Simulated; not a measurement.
# ZnSeO3: one candidate of a structure search

The task: take a trial cell of ZnSeO3 to zero force and stress.

Computed with an electronic-structure code (DFT PBE, scalar-relativistic, plane waves, PAW, unless a step's input says otherwise).

### Step 1. The structure to begin with

Symmetry: Pm-3m, No. 221, cubic system. Conventional cell: a = 4.206 Å, b = 4.206 Å, c = 4.206 Å, α = 90.00°, β = 90.00°, γ = 90.00°. Zn (site symmetry m-3m) is surrounded by 6 O at 2.10 Å. Se (site symmetry m-3m) is surrounded by 12 O at 2.97 Å. O (site symmetry 4/mmm) is surrounded by 2 Zn at 2.10 Å.

Coordinates:

```xyz
5
Lattice="4.2065 0.0000 0.0000 0.0000 4.2065 0.0000 0.0000 0.0000 4.2065" Properties=species:S:1:pos:R:3 pbc="T T T"
Zn    2.1032    2.1032    2.1032
Se    0.0000    0.0000    0.0000
O     0.0000    2.1032    2.1032
O     2.1032    2.1032    0.0000
O     2.1032    0.0000    2.1032
```

A structure generator made this guess: species swapped into a database cell of Rb3AuO (Pm-3m, No. 221), with O on the Rb sites, Se on the Au sites and Zn on the O sites. The dimensions are guesses.

### Step 2. The guess as it stands, on a coarse mesh

input.yaml

```yaml
crystal:
  lattice:
    - [4.20646655, 0.0, 0.0]
    - [0.0, 4.20646655, 0.0]
    - [0.0, 0.0, 4.20646655]
  atoms:
    - { symbol: Zn, position: [0.5, 0.5, 0.5] }
    - { symbol: Se, position: [0.0, 0.0, 0.0] }
    - { symbol: O, position: [0.0, 0.5, 0.5] }
    - { symbol: O, position: [0.5, 0.5, 0.0] }
    - { symbol: O, position: [0.5, 0.0, 0.5] }
basis:
  ecutwfc: 420
kpoints:
  mp_grid: { grid: [4, 4, 4] }
hamiltonian:
  xc: pbe
scf:
  occupations: { method: gaussian, width: 0.1 }
  lower_state_search: "off"
output:
  forces: true
  stress: true
  eigenvalues: true
```

Command:

```sh
> dft run input.yaml --threads 1 --pin off --max-ram 2560MiB --backend cpu --events-out ev --progress --plain --runs-dir out
```

Log (excerpt; [...] marks lines left out):

```text
[...]
SCF converged after 8 iterations
Free energy (F): -10480.696497 eV
[...]
E sigma→0 (E₀):  -10480.680854 eV
Entropy (-TS):   -0.031286 eV (-6.257 meV/atom)
Fermi energy:    4.435369 eV
[...]
--- Forces (eV/Å), atoms counted from 1 ---
  atom   1  Zn     0.00000000     0.00000000     0.00000000
  atom   2  Se     0.00000000     0.00000000    -0.00000000
  atom   3  O      0.00000000     0.00000000    -0.00000000
  atom   4  O      0.00000000     0.00000000    -0.00000000
  atom   5  O      0.00000000    -0.00000000     0.00000000
[...]
--- Stress (GPa, compression-positive) ---
      -18.112234      -0.000000       0.000000
        0.000000     -18.112234       0.000000
        0.000000       0.000000     -18.112234
  P = ⅓ Tr σ = -18.1122 GPa (-181.122 kbar)
--- Band table (eV; the first three rows and the last of 10) ---
  k-point 0: bands = ["-44.5458", "-44.5458", "-44.5447", "-44.5447", "-44.5447", "-12.5300", "-11.3566", "-11.3566", "-7.5987", "-0.1462", "-0.1462", "-0.1462", "0.1906", "0.1906", "0.8470", "0.8470", "0.8470", "3.2386", "3.2386", "3.2386", "3.7354", "3.7354", "3.7354", "5.6371", [...]
[...]
```

It took 4 s on 1 thread of Intel Xeon at 2.50GHz (Skylake/Cascade Lake), shared host; peak memory 0.35 GiB.

The probe gives pressure -18.1 GPa, largest force 0.00 eV/Å, gap on this mesh none (metal). A cheap, loose relaxation comes first.

### Step 3. Spin check on a coarse mesh

input.yaml, as its differences from that of step 2:

```diff
@@ -8,5 +8,5 @@
     - { symbol: Se, position: [0.0, 0.0, 0.0] }
-    - { symbol: O, position: [0.0, 0.5, 0.5] }
-    - { symbol: O, position: [0.5, 0.5, 0.0] }
-    - { symbol: O, position: [0.5, 0.0, 0.5] }
+    - { symbol: O, position: [0.0, 0.5, 0.5], spin: 1.0 }
+    - { symbol: O, position: [0.5, 0.5, 0.0], spin: 1.0 }
+    - { symbol: O, position: [0.5, 0.0, 0.5], spin: 1.0 }
 basis:
@@ -24 +24,4 @@
   eigenvalues: true
+  populations: true
+magnetization:
+  spin_polarized: true
```

Command:

```sh
> dft run input.yaml --threads 1 --pin off --max-ram 2560MiB --backend cpu --events-out ev --progress --plain --runs-dir out
```

Log (excerpt; [...] marks lines left out):

```text
[...]
SCF converged after 21 iterations
Magnetization: 0.3826 μB (23.1913 up, 22.8087 down)
Absolute magnetization: 0.8589 μB (∫|ρ↑−ρ↓|, with the PAW one-centre terms)
Spin contamination: 0.0592 ħ² per cell (⟨S²⟩ above its minimum at these occupations)
[...]
       -0.000000     -17.890232       0.000000
       -0.000000       0.000000     -17.890232
  P = ⅓ Tr σ = -17.8902 GPa (-178.902 kbar)
--- Band table (eV; the first three rows and the last of 20) ---
[...]
--- Löwdin populations: 5 sites ---
  site symbol       q [e]    m [muB]
     0     Zn     10.4189     0.0309
     1     Se     15.3352    -0.2374
     2      O      6.6883     0.1993
     3      O      6.6883     0.1993
     4      O      6.6883     0.1993
  spilling = 0.003931 (of n_electrons = 46.000000)
```

It took 13 s on 1 thread of Intel Xeon at 2.50GHz (Skylake/Cascade Lake), shared host; peak memory 0.38 GiB.

Site by site:

```tsv
atom	moment in the atom's sphere (μB)	Löwdin electrons
Zn1	0.05	10.42
Se2	-0.18	15.34
O3	0.18	6.69
O4	0.18	6.69
O5	0.18	6.69
```

The Löwdin counts miss 0.18 of the 46 electrons, which the atomic orbitals do not span, so they are no charges.

The same cell is solved with trial moments on O. The largest site moment that stays is 0.18 μB and the cell's total 0.38 μB. The workflow keeps spin only above 0.25 μB on a site, so the next run goes without spin, although a moment survived, so a magnetic state may lie a little lower.

(Part 1 of 3 ends here.)
